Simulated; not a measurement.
# InHO2: short molecular dynamics

This session takes InHO2 and sets out to follow short trajectories in a supercell.

Method: DFT PBE, scalar-relativistic, plane waves, PAW.

### 1 The structure to begin with

It takes space group Pmn2_1 (No. 31, orthorhombic). The conventional cell has a = 3.270 Å, b = 4.560 Å, c = 5.260 Å, α = 90.00°, β = 90.00°, γ = 90.00°. Around In (site symmetry m) lie 6 O at 2.14 to 2.22 Å. Around H (site symmetry m) lie 1 O at 1.08 Å. Around O (site symmetry m) lie 1 H at 1.08 Å. Around O (site symmetry m) lie 1 H at 1.47 Å.

As a file:

```cif
data_structure
_symmetry_space_group_name_H-M 'P 1'
_symmetry_Int_Tables_number 1
_cell_length_a 3.2700
_cell_length_b 4.5600
_cell_length_c 5.2600
_cell_angle_alpha 90.000
_cell_angle_beta 90.000
_cell_angle_gamma 90.000
_cell_volume 78.43
loop_
_atom_site_label
_atom_site_type_symbol
_atom_site_fract_x
_atom_site_fract_y
_atom_site_fract_z
_atom_site_occupancy
In1 In 0.00000 0.73562 0.00000 1
In2 In 0.50000 0.26438 0.50000 1
H1 H 0.00000 0.78700 0.48000 1
H2 H 0.50000 0.21300 0.98000 1
O1 O 0.00000 0.98200 0.36400 1
O2 O 0.50000 0.01800 0.86400 1
O3 O 0.00000 0.52200 0.63800 1
O4 O 0.50000 0.47800 0.13800 1
```

The structure comes from the Crystallography Open Database.

### 2 Probe: one point at the start

Input file input.yaml:

```yaml
crystal:
  lattice:
    - [3.27, 0.0, 0.0]
    - [0.0, 4.56, 0.0]
    - [0.0, 0.0, 5.26]
  atoms:
    - { symbol: In, position: [0.0, 0.73562, 0.0] }
    - { symbol: In, position: [0.5, 0.26438, 0.5] }
    - { symbol: H, position: [0.0, 0.787, 0.48] }
    - { symbol: H, position: [0.5, 0.213, 0.98] }
    - { symbol: O, position: [0.0, 0.982, 0.364] }
    - { symbol: O, position: [0.5, 0.018, 0.864] }
    - { symbol: O, position: [0.0, 0.522, 0.638] }
    - { symbol: O, position: [0.5, 0.478, 0.138] }
basis:
  ecutwfc: 420
kpoints:
  mp_grid: { grid: [6, 4, 4] }
hamiltonian:
  xc: pbe
scf:
  occupations: { method: gaussian, width: 0.1 }
output:
  forces: true
  stress: true
  eigenvalues: true
```

Started as:

```sh
$ dft run input.yaml --threads 4 --pin off --max-ram 5120MiB --backend cpu --events-out ev --progress --plain --runs-dir out
```

What it wrote:

```text
[... 35 lines left out ...]
SCF 1 converged in 6 iterations: F = -13498.115526 eV  dr2 = 3.55e-8
SCF converged after 6 iterations
Free energy (F): -13498.115526 eV
Harris-Foulkes:  -13498.115526 eV  (|F-HF|=1.65e-8)
Internal energy: -13498.115526 eV  (E = F + TS)
E sigma→0 (E₀):  -13498.115526 eV
Fermi energy:    8.703629 eV
--- Per-component energies (eV) ---
  E_band       = -36.753781
  E_kinetic    = 1222.588540
  E_local      = -3395.795519  (includes V_loc(G=0)·N_el)
  E_nonlocal   = 938.976621
  E_hartree    = 1282.265772
  E_xc         = -741.119757
  E_vxc        = -596.108281  (∫ρ·V_xc dr)
  E_paw        = -8956.855745  (= ΣΔE_a)
  E_vpaw       = -770.956290  (= ΣTr[D̂ρ^β])
  E_aug_tail   = 0.007664  (compensation charges beyond the density's cutoff)
  E_ewald      = -3848.183103
  E_smearing   = -0.000000  (= −TS)
  E_closure    = -0.000000  (closes the sum)
  Σ components = -13498.115526   (vs F -13498.115526, Δ=0.00e0)
--- Forces (eV/Å), atoms counted from 1 ---
  atom   1  In     0.00000000    -0.16742100    -0.00446439
  atom   2  In     0.00000000     0.16742100    -0.00446439
  atom   3  H      0.00000000     0.37180164    -0.09226557
  atom   4  H      0.00000000    -0.37180164    -0.09226557
  atom   5  O     -0.00000000    -0.72241970     0.28096125
  atom   6  O      0.00000000     0.72241970     0.28096125
  atom   7  O      0.00000000     0.27744019    -0.18424723
  atom   8  O      0.00000000    -0.27744019    -0.18424723
  max |Σ_I F_I| component: 3.19e-5 eV/Å
--- Stress (GPa, compression-positive) ---
        9.499610       0.000000       0.000000
        0.000000       5.457035       0.000000
        0.000000       0.000000       7.824903
  P = ⅓ Tr σ = 7.5938 GPa (75.938 kbar)
--- Band table (eV; the first three rows and the last of 36) ---
  k-point 0: bands = ["-10.9028", "-10.2594", "-8.5741", "-8.5491", "-4.7485", "-4.5079", "-4.4371", "-4.4358", "-4.4228", "-4.2268", "-4.1362", "-4.1256", "-4.0817", "-3.4007", "1.5055", "2.6151", "3.1153", "4.0739", "5.1437", "5.3673", "6.4445", "7.0030", "7.2560", "7.5871", "7.5942", "7.6174", "9.7898", "14.7116", "14.8834", "15.9945", "18.7792", "19.2237"]
  k-point 1: bands = ["-10.7831", "-10.3116", "-8.6600", "-8.6216", "-4.6115", "-4.4858", "-4.4261", "-4.4163", "-4.3743", "-4.2157", "-4.1358", "-4.1299", "-4.0982", "-3.5565", "1.5727", "2.3016", "3.3397", "4.5979", "5.1559", "5.3234", "6.2433", "6.7036", "7.0016", "7.1853", "7.5847", "7.5865", "10.8535", "14.1447", "15.5994", "16.3979", "18.5693", "18.9273"]
  k-point 2: bands = ["-10.5140", "-10.5140", "-8.7178", "-8.7178", "-4.4700", "-4.4700", "-4.4125", "-4.4125", "-4.2669", "-4.2669", "-4.1249", "-4.1249", "-3.9162", "-3.9162", "1.8275", "1.8275", "4.1545", "4.1545", "5.7506", "5.7506", "5.7722", "5.7722", "6.9502", "6.9502", "7.5816", "7.5816", "12.6577", "12.6577", "16.9269", "16.9269", "17.9534", "17.9534"]
  k-point 35: bands = ["-10.2638", "-10.2638", "-8.7811", "-8.7811", "-4.3487", "-4.3487", "-4.2116", "-4.2116", "-4.1892", "-4.1892", "-4.0198", "-4.0198", "-3.7338", "-3.7338", "2.3278", "2.3278", "2.5182", "2.5182", "4.8734", "4.8734", "6.1783", "6.1783", "6.5436", "6.5436", "7.1992", "7.1992", "13.8221", "13.8221", "16.3383", "16.3383", "18.3466", "18.3466"]
```

Wall time 3.7 s (4 threads of an Arm CPU, shared host); peak memory 0.38 GiB.

The cell is taken as given, not relaxed at this level.

### 3 The perfect supercell on the trajectory's mesh

Input file input.yaml:

```yaml
crystal:
  lattice:
    - [-3.27, 4.56, 0.0]
    - [-3.27, -4.56, 0.0]
    - [3.27, 0.0, 5.26]
  atoms:
    - { symbol: In, position: [0.86781, 0.13219, 0.0] }
    - { symbol: In, position: [0.36781, 0.63219, 0.0] }
    - { symbol: In, position: [0.63219, 0.36781, 0.5] }
    - { symbol: In, position: [0.13219, 0.86781, 0.5] }
    - { symbol: H, position: [0.1335, 0.3465, 0.48] }
    - { symbol: H, position: [0.6335, 0.8465, 0.48] }
    - { symbol: H, position: [0.8465, 0.6335, 0.98] }
    - { symbol: H, position: [0.3465, 0.1335, 0.98] }
    - { symbol: O, position: [0.173, 0.191, 0.364] }
    - { symbol: O, position: [0.673, 0.691, 0.364] }
    - { symbol: O, position: [0.691, 0.673, 0.864] }
    - { symbol: O, position: [0.191, 0.173, 0.864] }
    - { symbol: O, position: [0.08, 0.558, 0.638] }
    - { symbol: O, position: [0.58, 0.058, 0.638] }
    - { symbol: O, position: [0.558, 0.08, 0.138] }
    - { symbol: O, position: [0.058, 0.58, 0.138] }
  symmetry: { detect: false }
basis:
  ecutwfc: 420
kpoints:
  mp_grid: { grid: [2, 2, 2], shift: [0.5, 0.5, 0.5] }
hamiltonian:
  xc: pbe
scf:
  occupations: { method: gaussian, width: 0.1 }
output:
  forces: true
  stress: true
  eigenvalues: true
```

Started as:

```sh
$ dft run input.yaml --threads 4 --pin off --max-ram 5120MiB --backend cpu --events-out ev --progress --plain --runs-dir out
```

What it wrote:

```text
Warning: RAYON_NUM_THREADS=4 ignored (pool sized by the plan → 4); use --threads N
Engine: dft, aarch64-unknown-linux-gnu
Pseudopotentials: kind: paw
Pseudopotential: In, paw, valence charge 13, recommended cutoff 420 eV (normal), In.paw
Pseudopotential: H, paw, valence charge 1, recommended cutoff 420 eV (normal), H.paw
Pseudopotential: O, paw, valence charge 6, recommended cutoff 420 eV (normal), O.paw
Functional definition: PBE
  parameter kappa = 0.804
  parameter beta = 0.06672455060314922
  exchange = pbe_x(kappa = kappa, mu = beta*pi^2/3)
  correlation = pbe_c(beta = beta)
Crystal: 16 atoms, lattice volume = 156.866 Å³
Basis set: ecut = 420 eV, 3073 PW (Γ), exchange–correlation on 80×80×90 points (8 copies of the dense FFT grid, shifted against one another)
Bands: 68, of which v1, the nominal top of the filled ones, is band 52 counted from 1 (51 counted from 0)
Symmetry: 1 space group operations
k-points: 4 of 8 (time reversal used)
Non-local potential: In, projectors of the file, l = 0: 2, l = 1: 2, l = 2: 2, l = 3: 2
Non-local potential: H, projectors of the file, l = 0: 2, l = 1: 1
Non-local potential: O, projectors of the file, l = 0: 2, l = 1: 2, l = 2: 1
PAW form: soft (Blöchl's): semilocal exchange-correlation on the pseudo side does not see the compensation charge
PAW one-centre angular grid: In, 590 points (default); XC on 64 Gauss nodes
PAW one-centre angular grid: H, 110 points (default); XC on 64 Gauss nodes
PAW one-centre angular grid: O, 110 points (default); XC on 64 Gauss nodes
Initial density: superposition of atomic densities (neutral atoms: chi_scale 0, normalization atom), corrected by the library's trained network
Initial wavefunctions: pseudopotential atomic-orbital guess
Functional: x = pbe(κ = 0.804, μ = 0.2195149727645171), c = pbe(β = 0.06672455060314922)
SCF iter   1: F=—  HF=-26996.263208 eV  |F-HF|=—  |Δ(HF+E_count)|=         —  Δρ=1.04e-3  dr2=4.50e-4  ethr=1.77e-3  ⟨swp⟩=5.5  Hψ=1085  notcnv=0  defer=9
preconditioner: auto → Resta (q_TF=auto, 2.548 Å⁻¹)  ε∞=4.0  [insulator: Δε(μ)=4.117 eV  Ē_g=17.587 eV  σ=0.100 eV  W_gap=1.00  n_scr=44 (ndim 8)  ℏωp=30.2 eV  f_vac=0.021  D(μ)=0.00/eV (n_scr^D=0)  ε∞_Penn≈4.0]
SCF iter   2: F=—  HF=-26996.264908 eV  |F-HF|=—  |Δ(HF+E_count)|=   1.70e-3  Δρ=5.18e-4  dr2=1.10e-4  ethr=4.32e-7  ⟨swp⟩=3.0  Hψ=581  notcnv=0  defer=11
SCF iter   3: F=—  HF=-26996.265585 eV  |F-HF|=—  |Δ(HF+E_count)|=   6.77e-4  Δρ=1.84e-4  dr2=2.65e-5  ethr=1.05e-7  ⟨swp⟩=2.0  Hψ=443  notcnv=0
automatic band count: iteration 3 solves 61 bands in place of 68: the levels show a gap, and the empty bands left out lie too high to hold charge; the band table lists the bands solved (type scf.n_extra_bands for more)
SCF iter   4: F=—  HF=-26996.265758 eV  |F-HF|=—  |Δ(HF+E_count)|=   1.73e-4  Δρ=5.06e-5  dr2=2.56e-6  ethr=2.55e-8  ⟨swp⟩=2.2  Hψ=426  notcnv=0
SCF iter   5: F=—  HF=-26996.265760 eV  |F-HF|=—  |Δ(HF+E_count)|=   2.00e-6  Δρ=1.77e-5  dr2=3.52e-7  ethr=2.46e-9  ⟨swp⟩=2.0  Hψ=426  notcnv=0
SCF iter   6: F=—  HF=-26996.265761 eV  |F-HF|=—  |Δ(HF+E_count)|=   5.07e-7  Δρ=9.88e-6  dr2=1.19e-7  ethr=9.62e-11  ⟨swp⟩=8.2  Hψ=967  notcnv=0
SCF iter   7: F=-26996.265761 eV  HF=-26996.265761 eV  |F-HF|=2.30e-9  |Δ(HF+E_count)|=   2.85e-8  Δρ=2.81e-6  dr2=9.26e-9  ethr=9.62e-11  ⟨swp⟩=5.2  Hψ=801  notcnv=0
SCF 1 converged in 7 iterations: F = -26996.265761 eV  dr2 = 9.26e-9
SCF converged after 7 iterations
Free energy (F): -26996.265761 eV
Harris-Foulkes:  -26996.265761 eV  (|F-HF|=2.30e-9)
Internal energy: -26996.265761 eV  (E = F + TS)
E sigma→0 (E₀):  -26996.265761 eV
Fermi energy:    9.560907 eV
--- Per-component energies (eV) ---
  E_band       = -73.701337
  E_kinetic    = 2445.074836
  E_local      = -6791.338337  (includes V_loc(G=0)·N_el)
  E_nonlocal   = 1877.891617
  E_hartree    = 2564.337564
  E_xc         = -1482.295756
  E_vxc        = -1192.284319  (∫ρ·V_xc dr)
  E_paw        = -17913.584801  (= ΣΔE_a)
  E_vpaw       = -1541.739270  (= ΣTr[D̂ρ^β])
  E_aug_tail   = 0.015321  (compensation charges beyond the density's cutoff)
  E_ewald      = -7696.366205
  E_smearing   = -0.000000  (= −TS)
  E_closure    = 0.000000  (closes the sum)
  Σ components = -26996.265761   (vs F -26996.265761, Δ=0.00e0)
--- Forces (eV/Å), atoms counted from 1 ---
  atom   1  In    -0.00000044    -0.16570813    -0.00476241
  atom   2  In    -0.00000069    -0.16570677    -0.00476269
  atom   3  In    -0.00000210     0.16570545    -0.00476675
  atom   4  In     0.00000184     0.16570516    -0.00476705
  atom   5  H      0.00000008     0.37207822    -0.09205626
  atom   6  H     -0.00000013     0.37207994    -0.09205763
  atom   7  H      0.00000002    -0.37208759    -0.09206395
  atom   8  H      0.00000012    -0.37208670    -0.09206321
  atom   9  O     -0.00000034    -0.72094933     0.27845027
  atom  10  O     -0.00000015    -0.72095192     0.27845416
  atom  11  O      0.00000022     0.72095493     0.27845915
  atom  12  O     -0.00000023     0.72095372     0.27845841
  atom  13  O      0.00000038     0.26892246    -0.18164723
  atom  14  O      0.00000029     0.26892671    -0.18164890
  atom  15  O     -0.00000024    -0.26892079    -0.18164579
  atom  16  O      0.00000000    -0.26892138    -0.18164541
  max |Σ_I F_I| component: 6.53e-5 eV/Å
--- Stress (GPa, compression-positive) ---
        9.610302      -0.000001      -0.000001
       -0.000001       5.533100       0.000001
       -0.000001       0.000001       7.674413
  P = ⅓ Tr σ = 7.6059 GPa (76.059 kbar)
--- Band table (eV) ---
  k-point 0: bands = ["-10.4404", "-10.3545", "-10.3545", "-10.2200", "-8.9200", "-8.8386", "-8.8385", "-8.7674", "-4.4521", "-4.4521", "-4.4390", "-4.4166", "-4.3542", "-4.3349", "-4.3021", "-4.3021", "-4.2369", "-4.2369", "-4.2282", "-4.2202", "-4.1859", "-4.1859", "-4.1490", "-4.1455", "-3.8515", "-3.5603", "-3.5603", "-3.5278", "1.9489", "1.9489", "2.1057", "2.4342", "3.1912", "3.5832", "3.5832", "3.8480", "4.6409", "4.7584", "4.7584", "4.9566", "5.3724", "5.9676", "6.0691", "6.0691", "6.7589", "7.0300", "7.0300", "7.2465", "7.2465", "7.2820", "7.3189", "7.5001", "13.6247", "13.6247", "13.6402", "13.6589", "16.3279", "16.4605", "16.6991", "16.6991", "17.7158"]
  k-point 1: bands = ["-10.6566", "-10.2561", "-10.2561", "-10.2021", "-8.9400", "-8.9400", "-8.7222", "-8.7115", "-4.5443", "-4.3872", "-4.3421", "-4.3421", "-4.3191", "-4.2946", "-4.2946", "-4.2507", "-4.2373", "-4.2097", "-4.2097", "-4.2036", "-4.1536", "-4.1097", "-4.1097", "-4.0258", "-3.9410", "-3.9184", "-3.9184", "-3.5509", "1.7508", "2.3187", "2.3187", "2.5161", "2.8096", "3.1065", "3.1065", "4.5690", "4.7182", "5.1870", "5.2838", "5.5099", "5.5099", "6.0044", "6.0044", "6.2511", "6.5719", "6.5719", "6.6958", "6.7668", "7.2978", "7.3209", "7.3210", "7.3902", "11.8956", "13.8922", "13.8922", "15.2611", "15.7997", "15.7997", "16.4843", "17.2855", "17.4613"]
  k-point 2: bands = ["-10.6357", "-10.2821", "-10.2696", "-10.2380", "-8.8784", "-8.8126", "-8.7780", "-8.7683", "-4.5711", "-4.4942", "-4.4372", "-4.4355", "-4.4154", "-4.4076", "-4.3413", "-4.3361", "-4.2150", "-4.2049", "-4.1928", "-4.1689", "-4.1285", "-4.1003", "-4.0941", "-4.0680", "-4.0141", "-3.6491", "-3.6211", "-3.3184", "1.8969", "2.1041", "2.1439", "2.3641", "2.9188", "3.0424", "3.3029", "4.3196", "4.5132", "4.7604", "5.0103", "5.2685", "5.5572", "5.9471", "6.2962", "6.4182", "6.6318", "6.9037", "6.9087", "7.3293", "7.3338", "7.4218", "7.4674", "7.5015", "11.6197", "13.9147", "13.9973", "14.5532", "14.8925", "15.8187", "15.8356", "17.1396", "17.8230"]
  k-point 3: bands = ["-10.6357", "-10.2821", "-10.2696", "-10.2380", "-8.8784", "-8.8125", "-8.7780", "-8.7683", "-4.5711", "-4.4942", "-4.4372", "-4.4355", "-4.4154", "-4.4076", "-4.3413", "-4.3361", "-4.2150", "-4.2049", "-4.1928", "-4.1689", "-4.1285", "-4.1003", "-4.0941", "-4.0680", "-4.0141", "-3.6491", "-3.6211", "-3.3184", "1.8969", "2.1041", "2.1439", "2.3641", "2.9188", "3.0424", "3.3029", "4.3195", "4.5132", "4.7604", "5.0103", "5.2685", "5.5572", "5.9472", "6.2962", "6.4182", "6.6318", "6.9037", "6.9087", "7.3293", "7.3338", "7.4218", "7.4674", "7.5015", "11.6197", "13.9147", "13.9973", "14.5532", "14.8925", "15.8187", "15.8356", "17.1396", "17.8230"]
```

Wall time 2.3 s (4 threads of an Arm CPU, shared host); peak memory 0.48 GiB.

[end of part 1 of 2]
